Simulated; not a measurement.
# CH₃F₃SSi: reading failed and doubtful runs

Aim: try 3 inputs for CH₃F₃SSi as typed, read how each ends, and find what has to change.

The runs use an electronic-structure code, Gaussian basis; the settings change from run to run.

## Step 1: The relaxed structure

The structure was relaxed beforehand with PBE0-D4 in a triple-zeta def2 set.

9 atoms, charge 0, spin multiplicity 1.

Atoms are counted from 1 here; the program's logs count them from 0.

Bond lengths: C1–S2 1.824 Å, C1–H7 1.089 Å, C1–H8 1.089 Å, C1–H9 1.089 Å, S2–Si3 2.080 Å, Si3–F4 1.577 Å, Si3–F5 1.572 Å, Si3–F6 1.577 Å. Angles: S2–C1–H7 105.8°, S2–C1–H8 111.0°, S2–C1–H9 111.0°, H7–C1–H8 109.1°, H7–C1–H9 109.1°, H8–C1–H9 110.6°, C1–S2–Si3 98.2°, S2–Si3–F4 112.8°, S2–Si3–F5 109.0°, S2–Si3–F6 112.8°, F4–Si3–F5 108.4°, F4–Si3–F6 105.3°, F5–Si3–F6 108.4°.

## Step 2: Try 1

File in.yaml:

```yaml
crystal:
  periodic: [false, false, false]
  atoms:
    - {symbol: C, position_ang: [-0.095859, -1.217996, 0.908989]}
    - {symbol: S, position_ang: [1.288349, -0.400151, 0.047832]}
    - {symbol: Si, position_ang: [0.208706, 1.123045, -0.868284]}
    - {symbol: F, position_ang: [-0.914785, 0.580411, -1.833556]}
    - {symbol: F, position_ang: [1.194780, 2.015836, -1.706551]}
    - {symbol: F, position_ang: [-0.542286, 2.046595, 0.166870]}
    - {symbol: H, position_ang: [0.343327, -2.056466, 1.447216]}
    - {symbol: H, position_ang: [-0.828999, -1.594908, 0.198124]}
    - {symbol: H, position_ang: [-0.564833, -0.542567, 1.622259]}
basis:
  gaussian: {orbitals: def2-mTZVP, final_grid: {core_spheres: 1, valence_spheres: 1, degree: 3}}
hamiltonian: {xc: {name: r2SCAN}}
output: {forces: true}
```

Command:

```console
$ dft run in.yaml --threads 4 --pin off --events-out ev --progress --plain --max-ram 10444MiB
```

Log (excerpt; [...] marks lines left out):

```text
Functional definition: r2SCAN
  name "r2SCAN"
  cite "Furness, Kaplan, Ning, Perdew & Sun, J. Phys. Chem. Lett. 11, 8208 (2020) doi:10.1021/acs.jpclett.0c02405"
  cite "Furness, Kaplan, Ning, Perdew & Sun, J. Phys. Chem. Lett. 11, 9248 (2020) doi:10.1021/acs.jpclett.0c03077"
  parent r2scan
[...]
1185 factors; their error is unknown
[...]
a density is far from that of the atoms, so the factors are made again for it
1270 factors; integrals over basis functions are off by at most 6.4e-5 eV
mean field -28049.64949424 eV, -1030.8056061782 hartree, gradient 2.1e-5 eV, S^2 0.000000; 0 other end points of the search recorded, 0 dependent functions left out
[...]
reference -28049.64954626 eV, -1030.8056080897 hartree; 33, 33 occupied and 96, 96 virtual orbitals, 1270 factors
Total energy: -28049.64954626 eV, -1030.8056080897 hartree
Atom 0 at    -0.095859    -1.217996     0.908989 Å, force   -14.204970    -2.433238     4.280475 eV/Å
Atom 1 at     1.288349    -0.400151     0.047832 Å, force    -5.720028     5.790392    -2.846381 eV/Å
Atom 2 at     0.208706     1.123045    -0.868284 Å, force    28.395541    38.561949   -33.767609 eV/Å
Atom 3 at    -0.914785     0.580411    -1.833556 Å, force   -19.181909   -23.664869    13.227972 eV/Å
Atom 4 at     1.194780     2.015836    -1.706551 Å, force    19.970194    -3.331730    -1.433483 eV/Å
Atom 5 at    -0.542286     2.046595     0.166870 Å, force   -17.225012   -16.388441    23.171208 eV/Å
Atom 6 at     0.343327    -2.056466     1.447216 Å, force    -5.789722     1.212396     0.146662 eV/Å
Atom 7 at    -0.828999    -1.594908     0.198124 Å, force     7.285676     1.676374     0.680521 eV/Å
Atom 8 at    -0.564833    -0.542567     1.622259 Å, force     6.470229    -1.422833    -3.459364 eV/Å
Dipole moment:    -0.708538    -0.683612     0.637488 e Å
```

Run time: 5.5 s. Hardware: 4 threads of Arm Neoverse V1, shared host.

Diagnosis: The run converged, but a converged run isn't a right one. The integration grid is far too coarse. Its energy carries the error of the grid. Cure: drop final_grid and take the default grid.

## Step 3: Try 2

File in.yaml:

```yaml
crystal:
  periodic: [true, true, true]
  atoms:
    - {symbol: C, position_ang: [-0.095859, -1.217996, 0.908989]}
    - {symbol: S, position_ang: [1.288349, -0.400151, 0.047832]}
    - {symbol: Si, position_ang: [0.208706, 1.123045, -0.868284]}
    - {symbol: F, position_ang: [-0.914785, 0.580411, -1.833556]}
    - {symbol: F, position_ang: [1.194780, 2.015836, -1.706551]}
    - {symbol: F, position_ang: [-0.542286, 2.046595, 0.166870]}
    - {symbol: H, position_ang: [0.343327, -2.056466, 1.447216]}
    - {symbol: H, position_ang: [-0.828999, -1.594908, 0.198124]}
    - {symbol: H, position_ang: [-0.564833, -0.542567, 1.622259]}
basis:
  gaussian: {orbitals: def2-SVPD, point_charges: [{charge: 2.00, position_ang: [4.545, 0.525, -0.592]}]}
hamiltonian: {xc: {name: wB97M-V}}
```

Same command.

Log:

```text
Error: YAML parse error: error: line 2 column 3: crystal: missing field `lattice` (a structure is typed as `lattice` and `atoms`, a molecule's as `atoms` in Å alone, or read from a run's directory, `checkpoint`)
 --> <input>:2:3
  |
1 | crystal:
2 |   periodic: [true, true, true]
  |   ^ crystal: missing field `lattice` (a structure is typed as `lattice` and `atoms`, a molecule's as `atoms` in Å alone, or read from a run's directory, `checkpoint`)
3 |   atoms:
4 |     - {symbol: C, position_ang: [-0.095859, -1.217996, 0.908989]}
  |
```

It took 0.05 s on 4 threads of Arm Neoverse V1, shared host.

**Diagnosis.** Refused before any calculation. The molecule is marked periodic without a cell. To mend it, set periodic to false, or give a lattice, and remove the point charge.

## Step 4: Try 3

File in.yaml:

```yaml
crystal:
  periodic: [false, false, false]
  atoms:
    - {symbol: C, position_ang: [-0.095859, -1.217996, 0.908989]}
    - {symbol: S, position_ang: [1.288349, -0.400151, 0.047832]}
    - {symbol: Si, position_ang: [0.208706, 1.123045, -0.868284]}
    - {symbol: F, position_ang: [-0.914785, 0.580411, -1.833556]}
    - {symbol: F, position_ang: [1.194780, 2.015836, -1.706551]}
    - {symbol: F, position_ang: [-0.542286, 2.046595, 0.166870]}
    - {symbol: H, position_ang: [0.343327, -2.056466, 1.447216]}
    - {symbol: H, position_ang: [-0.828999, -1.594908, 0.198124]}
    - {symbol: H, position_ang: [-0.564833, -0.542567, 1.622259]}
basis:
  gaussian: {orbitals: def2-TZVP}
hamiltonian: {xc: {name: wB97M-V}, dispersion: d4}
output: {forces: true}
```

Launched as before.

Log:

```text
Error: invalid value for `hamiltonian.dispersion`: no damping is tabulated for this functional; type it, or the functional that lends it
```

It took 0.05 s on 4 threads of Arm Neoverse V1, shared host.

Diagnosis: The program refused the input. The dispersion term doesn't go with the functional. Fix: leave the dispersion key out, since this functional holds its own nonlocal correlation.

## Step 5: How the tries ended

| try | level | ended | cause | time |
| --- | --- | --- | --- | --- |
| 1 | r2SCAN/def2-mTZVP | converged | the integration grid is far too coarse | 5.5 s |
| 2 | wB97M-V/def2-SVPD | refused | the molecule is marked periodic without a cell | 0.05 s |
| 3 | wB97M-V/def2-TZVP | refused | the dispersion term doesn't go with the functional | 0.05 s |

1 converged, 2 refused. A refusal costs next to no computing time. The dangerous case is the input that converges on a wrong geometry, charge, spin, basis or grid: often only a look at the input shows it.
